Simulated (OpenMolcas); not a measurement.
# Re²⁺ among point charges: CASSCF and CASPT2 levels and susceptibility

How does a field of 5 point charges split the states of Re²⁺, and what χT follows?

The numbers are computed with OpenMolcas 26.06 (state-averaged CASSCF and CASPT2, spin-orbit coupling by RASSI with atomic mean-field integrals), except any that are marked as measured or tabulated.

## (1) Starting point

```
Species                           : Re²⁺ (rhenium, Z = 75, 73 electrons)
Basis                             : ANO-RCC-VDZP [7s6p4d2f1g], 68 functions
Scalar Hamiltonian                : DKH2, point nucleus
Inactive shells                   : 1s 2s 2p 3s 3p 3d 4s 4p 4d 4f 5s 5p
Active space                      : 5 electrons in 5 orbitals (5d)
Some configurations of this space : 5d5
Orbitals                          : optimised for each spin and parity, averaged over all roots
```

The outer shells:

5d5
```
5d [↑ ][↑ ][↑ ][↑ ][↑ ]
```

The ion sits among 5 point charges of -2 e arranged as a trigonal bipyramid (D3h), 2.23 Å from the ion, with the axial distance 2.275 Å.

The work runs as a chain of OpenMolcas steps in one folder; each step below is one input file. Labels, J, g values, rates, χT and fits are worked out afterwards by a script from the matrices that RASSI stores.

## (2) GATEWAY and SEWARD: basis and integrals

The input, a.inp:

```
&GATEWAY
Coord
1

Re 0.0 0.0 0.0
Basis=ANO-RCC-VDZP
Group=NoSym
NoMove
AngMom=0.0 0.0 0.0
AMFI
XField
5 Angstrom 0
2.230000 0.000000 0.000000 -2.000000
-1.115000 1.931237 0.000000 -2.000000
-1.115000 -1.931237 0.000000 -2.000000
0.000000 0.000000 2.274600 -2.000000
0.000000 0.000000 -2.274600 -2.000000
&SEWARD
```

Started as:

```bash
$ OMP_NUM_THREADS=1 MOLCAS_MEM=1689 MOLCAS_PROJECT=a pymolcas a.inp > a.log
```

Standard output:

```text
Basis set label: RE.ANO-RCC...7S6P4D2F1G.

      Electronic valence basis set:
      ------------------
      Associated Effective Charge  75.000000 au
      Associated Actual Charge     75.000000 au
      Nuclear Model: Point charge

      Shell  nPrim  nBasis  Cartesian Spherical Contaminant
         s      24       7        X
         p      21       6        X
         d      15       4                 X
         f      11       2                 X
         g       4       1                 X
                  Relativistic Douglas-Kroll-Hess integrals:
                    - DKH order of Hamiltonian: 2
                    - DKH order of Properties : 0
                  Atomic mean-field integrals
```

## (3) Reference wave functions, sextets, 1 root

The input, a.inp:

```
&RASSCF
FileOrb=start.orb
Symmetry=1
Spin=6
nActEl=5 0 0
Inactive=34
Ras2=5
CIRoot=1 1 1
SDav=1
CIMx=300
Iter=120 100
PrWF=0.3
OrbListing=Nothing
MaxOrb=0
>>> COPY $Project.JobIph JOB001
```

Started as:

```bash
$ OMP_NUM_THREADS=1 MOLCAS_MEM=1689 MOLCAS_PROJECT=a pymolcas a.inp > a.log
```

start.orb holds the contracted functions of the basis, ordered by shell, or the orbitals of the step before.

Standard output, cut to the lines that bear on the results:

```text
[...]
      Number of active orbitals                  5
[...]
      Spin quantum number                      2.5
[...]
      Active orbitals                            5
[...]
      Number of CSFs                             1
      Number of root(s) required                 1
[...]
      Convergence after 14 iterations
[...]
      Natural orbitals and occupation numbers for root  1
      sym 1:   1.000000   1.000000   1.000000   1.000000   1.000000
::    RASSCF root number  1 Total energy: -16680.55100151
```

## (4) Reference wave functions, quartets, 24 roots

The input, a.inp:

```
&RASSCF
FileOrb=start.orb
Symmetry=1
Spin=4
nActEl=5 0 0
Inactive=34
Ras2=5
CIRoot=24 24 1
SDav=24
CIMx=300
Iter=120 100
PrWF=0.3
OrbListing=Nothing
MaxOrb=0
>>> COPY $Project.JobIph JOB002
```

Standard output, cut to the lines that bear on the results:

```text
[...]
      Number of active orbitals                  5
[...]
      Spin quantum number                      1.5
[...]
      Active orbitals                            5
[...]
      Number of CSFs                            24
      Number of root(s) required                24
[...]
      Convergence after 14 iterations
[...]
      Natural orbitals and occupation numbers for root  1
      sym 1:   1.922134   0.960304   0.077664   1.039696   1.000202
      Natural orbitals and occupation numbers for root  2
      sym 1:   0.960304   1.039696   0.077664   1.922134   1.000202
      Natural orbitals and occupation numbers for root  3
      sym 1:   1.000000   1.000000   0.215654   1.000000   1.784346
::    RASSCF root number  1 Total energy: -16680.48777047
::    RASSCF root number  2 Total energy: -16680.48777046
::    RASSCF root number  3 Total energy: -16680.47787545
[...]
::    RASSCF root number 21 Total energy: -16680.37232293
::    RASSCF root number 22 Total energy: -16680.37232293
::    RASSCF root number 23 Total energy: -16680.36407416
::    RASSCF root number 24 Total energy: -16680.36407416
```

## (5) Reference wave functions, doublets, 75 roots

The input, a.inp:

```
&RASSCF
FileOrb=start.orb
Symmetry=1
Spin=2
nActEl=5 0 0
Inactive=34
Ras2=5
CIRoot=75 75 1
SDav=75
CIMx=300
Iter=120 100
PrWF=0.3
OrbListing=Nothing
MaxOrb=0
>>> COPY $Project.JobIph JOB003
```

Standard output, cut to the lines that bear on the results:

```text
[...]
      Number of active orbitals                  5
[...]
      Spin quantum number                      0.5
[...]
      Active orbitals                            5
[...]
      Number of CSFs                            75
      Number of root(s) required                75
[...]
      Convergence after 13 iterations
[...]
      Natural orbitals and occupation numbers for root  1
      sym 1:   0.981078   1.475566   0.039811   1.483487   1.020058
      Natural orbitals and occupation numbers for root  2
      sym 1:   1.020053   1.483488   0.039811   1.475565   0.981083
      Natural orbitals and occupation numbers for root  3
      sym 1:   0.510148   1.606401   0.107850   1.621492   1.154110
::    RASSCF root number  1 Total energy: -16680.44031444
::    RASSCF root number  2 Total energy: -16680.44031444
::    RASSCF root number  3 Total energy: -16680.43863549
[...]
::    RASSCF root number 27 Total energy: -16680.38530355
::    RASSCF root number 28 Total energy: -16680.38027069
::    RASSCF root number 29 Total energy: -16680.37894263
::    RASSCF root number 30 Total energy: -16680.37755792
```

## (6) RASSI: spin-orbit coupling between the states

The input, a.inp:

```
&RASSI
NrOfJobIphs=3 1 24 75
1
1 2 3 4 5 6 7 8 9 10 11 12 13 14 15 16 17 18 19 20 21 22 23 24
1 2 3 4 5 6 7 8 9 10 11 12 13 14 15 16 17 18 19 20 21 22 23 24 25 26 27
28 29 30 31 32 33 34 35 36 37 38 39 40 41 42 43 44 45 46 47 48 49 50 51
52 53 54 55 56 57 58 59 60 61 62 63 64 65 66 67 68 69 70 71 72 73 74 75
IphNames
JOB001
JOB002
JOB003
EJob
SpinOrbit
DIPRint=1.0
SOCoupling=1000.0
Subsets=2
Property=9
'ANGMOM' 1 'ANGMOM' 2 'ANGMOM' 3 'MLTPL  1' 1 'MLTPL  1' 2 'MLTPL  1' 3
'AMFI' 1 'AMFI' 2 'AMFI' 3
SOProperty=3
'ANGMOM' 1 'ANGMOM' 2 'ANGMOM' 3
```

Standard output:

```text
SPIN-FREE ENERGIES:
  (Shifted by EMIN (a.u.) =     -16680.5510015108)

 SF State       Relative EMIN(au)   Rel lowest level(eV)    D:o, cm**(-1)      L_eff

     1             0.0000000000        0.0000000000              0.0000         0.0
     2             0.0632310398        1.7206042470          13877.6092         3.1
     3             0.0632310474        1.7206044544          13877.6108         3.1
     4             0.0731260616        1.9898615055          16049.3154         3.0
     5             0.0731260661        1.9898616285          16049.3164         3.0
     6             0.0916643768        2.4943147615          20118.0053         3.7
     7             0.0997536936        2.7144362873          21893.4051         3.8
     8             0.1033106442        2.8112258420          22674.0655         3.8
     9             0.1038749942        2.8265825885          22797.9261         3.1
    10             0.1038749962        2.8265826443          22797.9265         3.1
    11             0.1082506644        2.9456506405          23758.2747         3.7
    12             0.1082506650        2.9456506572          23758.2748         3.7
    26             0.1106870724        3.0119486804          24293.0044         5.3
    27             0.1106870724        3.0119486804          24293.0044         5.3
    28             0.1123660225        3.0576352398          24661.4914         4.9
    29             0.1123660248        3.0576353010          24661.4919         4.9
    30             0.1153665435        3.1392835750          25320.0296         4.8
    31             0.1171537839        3.1879168634          25712.2835         3.8
    32             0.1171537859        3.1879169189          25712.2840         3.8
    13             0.1194976070        3.2516955405          26226.6933         2.1
    14             0.1194976144        3.2516957421          26226.6949         2.1
    33             0.1209183010        3.2903545922          26538.4995         4.8
    15             0.1233985821        3.3578464800          27082.8583         1.0
    34             0.1242735039        3.3816543143          27274.8815         4.3
    35             0.1242735070        3.3816543979          27274.8821         4.3
    36             0.1268939690        3.4529608021          27850.0071         4.5
    37             0.1268939694        3.4529608148          27850.0072         4.5
    38             0.1314949249        3.5781591908          28859.8002         4.3
    39             0.1327156308        3.6113762901          29127.7141         3.3
    40             0.1327156318        3.6113763172          29127.7144         3.3
    41             0.1356820953        3.6920979031          29778.7779         3.3
    16             0.1381836470        3.7601685923          30327.8050         2.0
    17             0.1401054010        3.8124621818          30749.5812         2.0
    18             0.1401054032        3.8124622413          30749.5817         2.0
    42             0.1409540620        3.8355554251          30935.8408         4.3
    43             0.1469877487        3.9997404036          32260.0820         5.0
    44             0.1469877519        3.9997404912          32260.0827         5.0
    45             0.1484832172        4.0404341732          32588.2993         5.4
    46             0.1485524188        4.0423172444          32603.4873         5.5
    47             0.1595748372        4.3422525295          35022.6286         4.3
Eigenvalues of complex Hamiltonian:
   -----------------------------------
  (Shifted by EMIN (a.u.) =     -16680.5510015108)

 SO State       Relative EMIN(au)   Rel lowest level(eV)    D:o, cm**(-1)     J-value

     1            -0.0091633885        0.0000000000              0.0000         1.2
     2            -0.0091633885        0.0000000000              0.0000         1.2
     3            -0.0079168694        0.0339195118            273.5793         2.1
     4            -0.0079168694        0.0339195118            273.5793         2.1
     5            -0.0070679158        0.0570207178            459.9031         2.5
     6            -0.0070679158        0.0570207178            459.9031         2.5
     7             0.0490258723        1.5834104521          12771.0666         3.0
     8             0.0490258723        1.5834104521          12771.0666         3.0
     9             0.0499158464        1.6076278812          12966.3933         2.9
    10             0.0499158464        1.6076278812          12966.3933         2.9
    11             0.0563375077        1.7823701860          14375.7850         3.2
    12             0.0563375077        1.7823701860          14375.7850         3.2
    13             0.0583950514        1.8383588024          14827.3637         2.4
    14             0.0583950514        1.8383588024          14827.3637         2.4
    15             0.0622835637        1.9441706122          15680.7935         3.1
    16             0.0622835637        1.9441706122          15680.7935         3.1
    17             0.0646864737        2.0095571248          16208.1713         2.3
    18             0.0646864737        2.0095571248          16208.1713         2.3
    19             0.0660441819        2.0465022459          16506.1538         2.4
    20             0.0660441819        2.0465022459          16506.1538         2.4
    21             0.0740894807        2.2654259791          18271.8928         2.7
    22             0.0740894807        2.2654259791          18271.8928         2.7
    23             0.0839112318        2.5326894416          20427.5180         3.9
    24             0.0839112318        2.5326894416          20427.5180         3.9
    25             0.0840691759        2.5369873202          20462.1827         4.1
    26             0.0840691759        2.5369873202          20462.1827         4.1
    27             0.0853908488        2.5729518730          20752.2564         3.6
    28             0.0853908488        2.5729518730          20752.2564         3.6
    29             0.0880191668        2.6444720476          21329.1055         2.4
    30             0.0880191668        2.6444720476          21329.1055         2.4
    31             0.0881668378        2.6484903806          21361.5155         2.6
    32             0.0881668378        2.6484903806          21361.5155         2.6
    33             0.0891853105        2.6762044361          21585.0445         2.6
    34             0.0891853105        2.6762044361          21585.0445         2.6
    35             0.0932387373        2.7865037973          22474.6688         3.7
    36             0.0932387373        2.7865037973          22474.6688         3.7
    37             0.0946169980        2.8240081825          22777.1621         3.2
    38             0.0946169980        2.8240081825          22777.1621         3.2
    39             0.0954013789        2.8453522745          22949.3138         3.4
    40             0.0954013789        2.8453522745          22949.3138         3.4
    41             0.0955271155        2.8487737415          22976.9098         3.6
Weights of the five most important spin-orbit-free states for each spin-orbit state.

 SO State  Total energy (au)           Spin-free states, spin, and weights
 -------------------------------------------------------------------------------------------------------
    1        -0.009163       1 2.5  0.8934    2 1.5  0.0328    3 1.5  0.0328   14 1.5  0.0084   13 1.5  0.0084
    2        -0.009163       1 2.5  0.8934    2 1.5  0.0328    3 1.5  0.0328   14 1.5  0.0084   13 1.5  0.0084
    3        -0.007917       1 2.5  0.9137    2 1.5  0.0210    3 1.5  0.0210   15 1.5  0.0177   18 1.5  0.0054
    4        -0.007917       1 2.5  0.9137    2 1.5  0.0210    3 1.5  0.0210   15 1.5  0.0177   18 1.5  0.0054
    5        -0.007068       1 2.5  0.9338   15 1.5  0.0270    3 1.5  0.0114    2 1.5  0.0114   17 1.5  0.0051
    6        -0.007068       1 2.5  0.9338   15 1.5  0.0270    3 1.5  0.0114    2 1.5  0.0114   17 1.5  0.0051
    7         0.049026       2 1.5  0.3333    3 1.5  0.3333    1 2.5  0.0505   32 0.5  0.0442   31 0.5  0.0442
    8         0.049026       2 1.5  0.3333    3 1.5  0.3333    1 2.5  0.0505   32 0.5  0.0442   31 0.5  0.0442
    9         0.049916       2 1.5  0.2283    3 1.5  0.2283    4 1.5  0.1504    5 1.5  0.1504    1 2.5  0.0644
   10         0.049916       2 1.5  0.2283    3 1.5  0.2283    4 1.5  0.1504    5 1.5  0.1504    1 2.5  0.0644
   11         0.056338       3 1.5  0.4276    2 1.5  0.4276   10 1.5  0.0152    9 1.5  0.0152    4 1.5  0.0122
   12         0.056338       3 1.5  0.4276    2 1.5  0.4276   10 1.5  0.0152    9 1.5  0.0152    4 1.5  0.0122
```

These steps took 44 s in all on 1 thread of Intel Xeon Platinum 8488C (Sapphire Rapids), shared host.

States without spin-orbit coupling:

| state | degeneracy | E (cm-1) | free-ion L (%) |
| --- | --- | --- | --- |
| 6A1 | 1 | 0 | S (100) |
| 4E | 2 | 13878 | G (63) |
| 4E | 2 | 16049 | G (41) |
| 4A1 | 1 | 20118 | G (97) |
| 4A2 | 1 | 21893 | G (100) |
| 4A1 | 1 | 22674 | G (100) |
| 4E | 2 | 22798 | G (57) |
| 4E | 2 | 23758 | G (94) |
| 2E | 2 | 24293 | I (63) |
| 2E | 2 | 24661 | I (60) |
| 2A1 | 1 | 25320 | I (56) |
| 2E | 2 | 25712 | F (39) |
| quartet | 2 | 26227 | D (66) |
| 2A2 | 1 | 26538 | I (55) |
| 4A2 | 1 | 27083 | P (98) |
| 2E | 2 | 27275 | I (34) |
| doublet | 2 | 27850 | G (46) |
| 2A1 | 1 | 28860 | I (51) |
| 2E | 2 | 29128 | D (35) |
| 2A2 | 1 | 29779 | F (78) |
| 4A1 | 1 | 30328 | D (97) |
| 4E | 2 | 30750 | P (45) |
| 2A1 | 1 | 30936 | I (54) |
| doublet | 2 | 32260 | I (63) |

With spin-orbit coupling:

```csv
E (cm-1),Degeneracy,2S+1,g
0.0,2,6,0.00 0.00 9.77
273.6,2,6,0.00 0.00 5.86
459.9,2,6,1.96 5.90 5.90
12771,2,4,0.00 0.00 3.81
12966,2,4,0.42 0.42 6.85
14376,2,4,0.22 1.75 1.75
14827,2,4,0.45 0.45 9.20
15681,2,4,1.75 1.75 3.55
16208,2,4,0.07 0.07 6.40
16506,2,4,0.00 0.00 1.94
18272,2,4,0.27 0.27 2.06
20428,2,4,0.00 0.00 4.51
20462,2,4,1.23 3.66 3.66
20752,2,4,0.00 0.00 1.55
21329,2,2,0.08 0.08 11.21
21362,2,4,0.09 0.09 2.82
21585,2,4,0.00 0.00 9.90
22475,2,4,0.88 3.83 3.83
22777,2,4,0.03 0.03 4.17
22949,2,4,0.79 0.79 5.73
22977,2,4,0.00 0.00 2.09
23203,2,4,0.00 0.00 1.17
23625,2,4,2.07 3.34 3.34
23781,2,4,0.00 0.00 1.32
```

The table of states holds 24 of 67 computed; the rest, higher up, is left out. Labels of spin-orbit levels are those of the rotation subgroup (D3 for D3h). Principal g values are given for doublets only; a zero marks a field direction without first-order Zeeman splitting.

Powder χT (cm³ K/mol): 3.00 at 2 K, 3.02 at 5 K, 3.05 at 10 K, 3.11 at 20 K, 3.29 at 50 K, 3.56 at 100 K, 3.76 at 150 K, 3.89 at 200 K, 3.97 at 250 K, 4.03 at 300 K.

(Continued in part 2 of 2.)
